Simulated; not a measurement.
**YFe12: a trial structure relaxed**

Where does YFe12 go from the start given, structure listed in a database for this formula (I4/mmm, No. 139)?

Program: an electronic-structure code. Level of theory: DFT PBE, scalar-relativistic, plane waves, PAW. These are calculated values, not measurements.

### 1 The structure to begin with

Symmetry: I4/mmm, No. 139, tetragonal system. Conventional cell: a = 8.468 Å, b = 8.468 Å, c = 4.695 Å, α = 90.00°, β = 90.00°, γ = 90.00°. Y (site symmetry 4/mmm) is surrounded by 20 Fe at 3.03 to 3.22 Å. Around Fe (site symmetry m2m) lie 9 Fe at 2.41 to 2.61 Å. Fe (site symmetry m2m) is surrounded by 10 Fe at 2.43 to 2.71 Å. Fe (site symmetry 2/m) has 10 Fe at 2.35 to 2.59 Å as nearest neighbours.

Structure file:

```xyz
13
Lattice="-4.2342 4.2342 2.3473 4.2342 -4.2342 2.3473 4.2342 4.2342 -2.3473" Properties=species:S:1:pos:R:3 pbc="T T T"
Y     0.0000    0.0000    0.0000
Fe    0.0000    3.0299    0.0000
Fe    0.0000    5.4384    0.0000
Fe    5.4384    0.0000    0.0000
Fe    3.0299    0.0000    0.0000
Fe    1.9184    0.0000    2.3473
Fe    2.3158    4.2342    0.0000
Fe    0.0000    1.9184    2.3473
Fe    4.2342    2.3158    0.0000
Fe    2.1171    2.1171   -1.1737
Fe    2.1171    2.1171    1.1737
Fe    2.1171   -2.1171    1.1737
Fe   -2.1171    2.1171    1.1737
```

### 2 Quick check of gap, pressure and forces

The input, input.yaml:

```yaml
crystal:
  lattice:
    - [-4.234155, 4.234155, 2.347329]
    - [4.234155, -4.234155, 2.347329]
    - [4.234155, 4.234155, -2.347329]
  atoms:
    - { symbol: "Y", position: [0.0, 0.0, 0.0] }
    - { symbol: Fe, position: [0.357789, 0.0, 0.357789], spin: 4.0 }
    - { symbol: Fe, position: [0.642211, 0.0, 0.642211], spin: 4.0 }
    - { symbol: Fe, position: [0.0, 0.642211, 0.642211], spin: 4.0 }
    - { symbol: Fe, position: [0.0, 0.357789, 0.357789], spin: 4.0 }
    - { symbol: Fe, position: [0.5, 0.726533, 0.226533], spin: 4.0 }
    - { symbol: Fe, position: [0.5, 0.273467, 0.773467], spin: 4.0 }
    - { symbol: Fe, position: [0.726533, 0.5, 0.226533], spin: 4.0 }
    - { symbol: Fe, position: [0.273467, 0.5, 0.773467], spin: 4.0 }
    - { symbol: Fe, position: [0.0, 0.0, 0.5], spin: 4.0 }
    - { symbol: Fe, position: [0.5, 0.5, 0.5], spin: 4.0 }
    - { symbol: Fe, position: [0.0, 0.5, 0.0], spin: 4.0 }
    - { symbol: Fe, position: [0.5, 0.0, 0.0], spin: 4.0 }
basis:
  ecutwfc: 420
kpoints:
  mp_grid: { grid: [4, 4, 4] }
hamiltonian:
  xc: pbe
scf:
  occupations: { method: gaussian, width: 0.1 }
  lower_state_search: "off"
output:
  forces: true
  stress: true
  eigenvalues: true
  populations: true
magnetization:
  spin_polarized: true
```

The run is started by

```console
$ dft run input.yaml --threads 4 --pin off --max-ram 10240MiB --backend cpu --events-out ev --progress --plain --runs-dir out
```

Output:

```text
[... 48 lines left out ...]
SCF 1 converged in 18 iterations: F = -57614.499783 eV  dr2 = 4.48e-8
SCF converged after 18 iterations
Magnetization: 25.9779 μB (114.4889 up, 88.5111 down)
Absolute magnetization: 28.5660 μB (∫|ρ↑−ρ↓|, with the PAW one-centre terms)
Spin contamination: 0.7595 ħ² per cell (⟨S²⟩ above its minimum at these occupations)
Per-site moments (μB) at R_I (Å): [(-0.2320328486480593, 1.2498206187183751), (2.564819509957135, 0.9935366375632501), (2.5648195099571356, 0.9935366375632501), (2.5648195099571414, 0.9935366375632501), (2.5648195099571436, 0.9935366375632501), (2.3346502610741884, 1.0018738871571096), (2.3346502610741884, 1.0018738871571096), (2.3346502610741875, 1.0018738871571096), (2.334650261074188, 1.0018738871571096), (1.853435055660511, 0.9682732125000001), (1.8534350556605086, 0.9682732125000001), (1.8534350556605104, 0.9682732125000001), (1.85343505566051, 0.9682732125000001)]
Free energy (F): -57614.499783 eV
Harris-Foulkes:  -57614.499783 eV  (|F-HF|=4.40e-8)
Internal energy: -57614.438601 eV  (E = F + TS)
E sigma→0 (E₀):  -57614.469192 eV
Entropy (-TS):   -0.061183 eV (-4.706 meV/atom)
Fermi energy:    16.708619 eV
--- Per-component energies (eV) ---
  E_band       = -2918.035991
  E_kinetic    = 4506.591751
  E_local      = -29054.749931  (includes V_loc(G=0)·N_el)
  E_nonlocal   = 2675.738433
  E_hartree    = 12309.000879
  E_xc         = -1585.846813
  E_vxc        = -2017.705724  (∫ρ·V_xc dr)
  E_paw        = -19224.244286  (= ΣΔE_a)
  E_vpaw       = -3645.926818  (= ΣTr[D̂ρ^β])
  E_aug_tail   = 0.009883  (compensation charges beyond the density's cutoff)
  E_ewald      = -27240.938516
  E_smearing   = -0.061183  (= −TS)
  E_closure    = -0.000000  (closes the sum)
  Σ components = -57614.499783   (vs F -57614.499783, Δ=0.00e0)
--- Forces (eV/Å), atoms counted from 1 ---
  atom   1  Y     -0.00000000     0.00000000     0.00000000
  atom   2  Fe     0.00000000     0.11280118     0.00000000
  atom   3  Fe     0.00000000    -0.11280118     0.00000000
  atom   4  Fe    -0.11280118     0.00000000    -0.00000000
  atom   5  Fe     0.11280118     0.00000000     0.00000000
  atom   6  Fe     0.11280230     0.00000000    -0.00000000
  atom   7  Fe    -0.11280230     0.00000000     0.00000000
  atom   8  Fe     0.00000000     0.11280230     0.00000000
  atom   9  Fe    -0.00000000    -0.11280230    -0.00000000
  atom  10  Fe     0.00000000    -0.00000000    -0.00000000
  atom  11  Fe    -0.00000000     0.00000000     0.00000000
  atom  12  Fe     0.00000000    -0.00000000     0.00000000
  atom  13  Fe     0.00000000     0.00000000    -0.00000000
  max |Σ_I F_I| component: 4.34e-17 eV/Å
--- Stress (GPa, compression-positive) ---
       -1.711871      -0.000000      -0.000000
       -0.000000      -1.711871      -0.000000
       -0.000000      -0.000000      -1.593613
  P = ⅓ Tr σ = -1.6725 GPa (-16.725 kbar)
--- Band table (eV; the first three rows and the last of 26) ---
  k-point 0 ↑: bands = ["-71.5438", "-71.5341", "-71.5170", "-71.5170", "-71.3610", "-71.3525", "-71.3525", "-71.3481", "-71.0696", "-71.0638", "-71.0103", "-71.0103", "-37.6735", "-37.6735", "-37.6458", "-37.6363", "-37.6131", "-37.5863", "-37.5863", "-37.5844", "-37.5777", "-37.5721", "-37.5232", "-37.5232", "-37.4597", "-37.4246", "-37.4246", "-37.4142", "-37.4069", "-37.4069", "-37.4001", "-37.3836", "-37.3634", "-37.3541", "-37.3430", "-37.3430", "-37.2872", "-37.2872", "-37.0860", "-37.0860", "-37.0539", "-37.0359", "-37.0237", "-37.0082", "-37.0082", "-37.0035", "-36.9198", "-36.9117", "-24.7945", "-4.8558", "-4.8558", "-4.8535", "8.7633", "11.6650", "11.8370", "12.0325", "12.3039", "12.3039", "12.6760", "12.7391", "12.7391", "12.7531", "12.9187", "13.0202", "13.1137", "13.3188", "13.3428", "13.4656", "13.5090", "13.5090", "13.5161", "13.5161", "13.6078", "13.6100", "13.8439", "13.9595", "14.0400", "14.0400", "14.0959", "14.0959", "14.1445", "14.2035", "14.2035", "14.2125", "14.2907", "14.5088", "14.5350", "14.7084", "14.7475", "14.9044", "14.9044", "15.0874", "15.0874", "15.3567", "15.3573", "15.3573", "15.5045", "15.5183", "15.6484", "15.6484", "15.7236", "15.8058", "15.8640", "15.8640", "15.8913", "16.1684", "16.1684", "16.1855", "16.3550", "16.4422", "16.4422", "16.5224", "16.5816", "16.5816", "16.9486", "17.3289", "17.3289", "18.2351", "18.2351", "18.4194", "19.3725", "19.3725", "19.4745", "19.5417", "19.6693", "19.6693", "20.2924", "21.8094", "21.9421", "23.7738", "23.7738", "23.9342", "24.8428", "26.4413", "26.8093", "26.8093", "27.3353", "28.1395", "28.5084", "28.5391", "28.5753", "28.5753", "28.9154", "29.5177", "29.5177", "29.6579", "29.7983", "29.9011", "30.0434", "30.0434", "31.4365"]
  k-point 1 ↑: bands = ["-71.5435", "-71.5341", "-71.5172", "-71.5170", "-71.3604", "-71.3532", "-71.3527", "-71.3479", "-71.0687", "-71.0646", "-71.0103", "-71.0103", "-37.6702", "-37.6691", "-37.6429", "-37.6422", "-37.6213", "-37.5896", "-37.5882", "-37.5843", "-37.5758", "-37.5743", "-37.5233", "-37.5084", "-37.4566", "-37.4391", "-37.4241", "-37.4132", "-37.4078", "-37.3992", "-37.3939", "-37.3793", "-37.3782", "-37.3529", "-37.3496", "-37.3445", "-37.2867", "-37.2856", "-37.0761", "-37.0728", "-37.0492", "-37.0304", "-37.0278", "-37.0186", "-37.0164", "-37.0076", "-36.9187", "-36.9130", "-24.7945", "-4.8582", "-4.8559", "-4.8538", "9.0516", "11.0657", "11.7913", "12.0250", "12.3308", "12.3761", "12.7164", "12.7237", "12.7406", "12.7707", "12.8248", "12.8837", "12.9591", "13.2070", "13.2179", "13.4747", "13.5368", "13.5565", "13.6052", "13.6817", "13.7233", "13.7974", "13.8697", "13.9011", "13.9055", "13.9893", "14.1123", "14.1923", "14.3002", "14.3925", "14.4138", "14.4335", "14.5270", "14.5276", "14.5667", "14.6673", "14.6956", "14.8173", "14.8529", "15.0305", "15.0510", "15.1076", "15.2284", "15.2820", "15.3675", "15.5171", "15.7125", "15.7483", "15.7547", "15.7564", "15.7966", "15.9877", "15.9972", "16.0820", "16.1786", "16.1946", "16.2495", "16.2850", "16.3777", "16.5350", "16.5406", "16.7021", "17.0263", "17.1301", "17.3830", "17.6716", "18.1422", "18.3297", "18.8832", "19.3980", "19.5814", "20.0835", "20.3322", "20.4198", "20.4807", "21.9798", "22.1575", "23.3113", "24.5203", "24.7078", "25.0052", "25.0563", "26.0688", "26.5608", "27.0173", "27.0658", "27.2171", "27.9054", "28.3858", "28.5590", "28.8815", "29.0370", "29.3596", "29.7601", "29.9444", "30.3170", "30.4454", "30.7332", "31.2521"]
  k-point 2 ↑: bands = ["-71.5433", "-71.5341", "-71.5174", "-71.5169", "-71.3597", "-71.3540", "-71.3529", "-71.3478", "-71.0666", "-71.0666", "-71.0103", "-71.0103", "-37.6640", "-37.6626", "-37.6528", "-37.6395", "-37.6290", "-37.5933", "-37.5896", "-37.5843", "-37.5758", "-37.5743", "-37.5217", "-37.4927", "-37.4527", "-37.4503", "-37.4270", "-37.4127", "-37.4078", "-37.3970", "-37.3909", "-37.3904", "-37.3651", "-37.3638", "-37.3509", "-37.3467", "-37.2864", "-37.2846", "-37.0592", "-37.0532", "-37.0384", "-37.0379", "-37.0360", "-37.0315", "-37.0185", "-37.0182", "-36.9161", "-36.9160", "-24.7944", "-4.8605", "-4.8559", "-4.8541", "9.6973", "10.1029", "11.9824", "12.1341", "12.2712", "12.3031", "12.4791", "12.6071", "12.7030", "12.7345", "12.7395", "12.9880", "13.0297", "13.1482", "13.2818", "13.5036", "13.5245", "13.6211", "13.7064", "13.7316", "13.8022", "13.8538", "13.9770", "14.0021", "14.0125", "14.0424", "14.0950", "14.1863", "14.2488", "14.2901", "14.5389", "14.5571", "14.5654", "14.5850", "14.6792", "14.6879", "14.6900", "14.7279", "14.8713", "14.9459", "15.0062", "15.0677", "15.1177", "15.1683", "15.5123", "15.5865", "15.6414", "15.6679", "15.6977", "15.7394", "15.8342", "15.9017", "15.9869", "16.0760", "16.1474", "16.3110", "16.3116", "16.3535", "16.3727", "16.5574", "16.5915", "16.6355", "16.7600", "16.8305", "16.8520", "17.3490", "18.3022", "18.3182", "19.4388", "19.4864", "19.9349", "20.0755", "20.3741", "20.9313", "21.7585", "21.8537", "22.2199", "22.4992", "24.2856", "24.5357", "25.2117", "25.7050", "25.8420", "26.1982", "26.5127", "27.1744", "27.4010", "27.4572", "27.6094", "27.6806", "28.0220", "28.9501", "29.0485", "29.2726", "29.4372", "29.6269", "30.4497", "31.5446", "31.7150"]
  k-point 12 ↓: bands = ["-68.8547", "-68.8547", "-68.7870", "-68.7870", "-68.6114", "-68.6046", "-68.6030", "-68.6030", "-68.5133", "-68.5087", "-68.4885", "-68.4885", "-35.3937", "-35.3193", "-35.0258", "-35.0021", "-34.9582", "-34.9582", "-34.8996", "-34.8788", "-34.8520", "-34.8520", "-34.8056", "-34.8056", "-34.7808", "-34.7808", "-34.7802", "-34.7474", "-34.7118", "-34.7118", "-34.7014", "-34.6901", "-34.6795", "-34.6703", "-34.6646", "-34.6646", "-34.6049", "-34.5996", "-34.5916", "-34.5901", "-34.5706", "-34.5706", "-34.5688", "-34.5460", "-34.5460", "-34.5433", "-34.4892", "-34.4892", "-24.9304", "-5.0320", "-5.0320", "-5.0281", "10.8016", "10.8477", "10.8477", "11.9963", "13.5583", "13.5583", "13.6974", "13.8184", "13.8422", "13.8422", "14.4700", "14.6512", "14.6512", "14.8877", "14.8877", "15.0478", "15.1970", "15.1970", "15.2518", "15.3313", "15.4198", "15.4234", "15.5091", "15.5091", "15.5290", "15.8182", "16.0079", "16.0592", "16.1210", "16.1210", "16.2042", "16.2125", "16.2166", "16.2166", "16.4478", "16.7340", "16.9116", "17.1886", "17.1886", "17.2335", "17.2335", "17.3131", "17.4995", "17.5003", "17.5003", "17.6443", "17.7979", "17.8849", "17.9940", "17.9940", "18.0825", "18.1034", "18.2521", "18.3687", "18.3687", "18.5437", "18.5701", "18.6927", "18.7781", "18.7781", "18.8950", "18.8950", "18.9492", "19.0010", "19.2489", "19.2789", "19.6232", "19.7817", "19.7817", "20.0562", "20.2034", "21.0195", "21.6982", "23.8459", "23.8459", "24.0680", "24.0680", "24.3919", "25.0333", "25.0333", "25.0387", "25.4823", "25.6631", "25.7435", "25.8233", "25.8233", "26.0612", "26.4774", "28.2932", "28.2932", "29.2595", "29.2595", "29.3868", "29.4605", "29.5458", "31.3241", "31.3241", "31.5915", "33.2549"]
--- Löwdin populations: 13 sites ---
  site symbol       q [e]    m [muB]
     0      Y     11.1411    -0.5838
     1     Fe     15.6964     2.6094
     2     Fe     15.6964     2.6094
     3     Fe     15.6964     2.6094
     4     Fe     15.6964     2.6094
     5     Fe     15.7664     2.3808
     6     Fe     15.7664     2.3808
     7     Fe     15.7664     2.3808
     8     Fe     15.7664     2.3808
     9     Fe     15.8625     1.8744
    10     Fe     15.8625     1.8744
    11     Fe     15.8625     1.8744
    12     Fe     15.8625     1.8744
  spilling = 0.012601 (of n_electrons = 203.000000)
```

It took 23 s on 4 threads of Intel Xeon Platinum 8488C (Sapphire Rapids), shared host; peak memory 1.1 GiB.

Per atom:

```
atom  moment in the atom's sphere (μB)  Löwdin electrons
  Y1                             -0.23             11.14
 Fe2                              2.56             15.70
 Fe3                              2.56             15.70
 Fe4                              2.56             15.70
 Fe5                              2.56             15.70
 Fe6                              2.33             15.77
 Fe7                              2.33             15.77
 Fe8                              2.33             15.77
 Fe9                              2.33             15.77
Fe10                              1.85             15.86
Fe11                              1.85             15.86
Fe12                              1.85             15.86
Fe13                              1.85             15.86
```

The Löwdin counts miss 2.56 of the 203 electrons, which the atomic orbitals do not span, so they are no charges.

From the probe: pressure -1.7 GPa, largest force 0.11 eV/Å, gap on this mesh none (metal). By this gap the next run takes a mesh of 10×10×10.

[end of part 1 of 3]
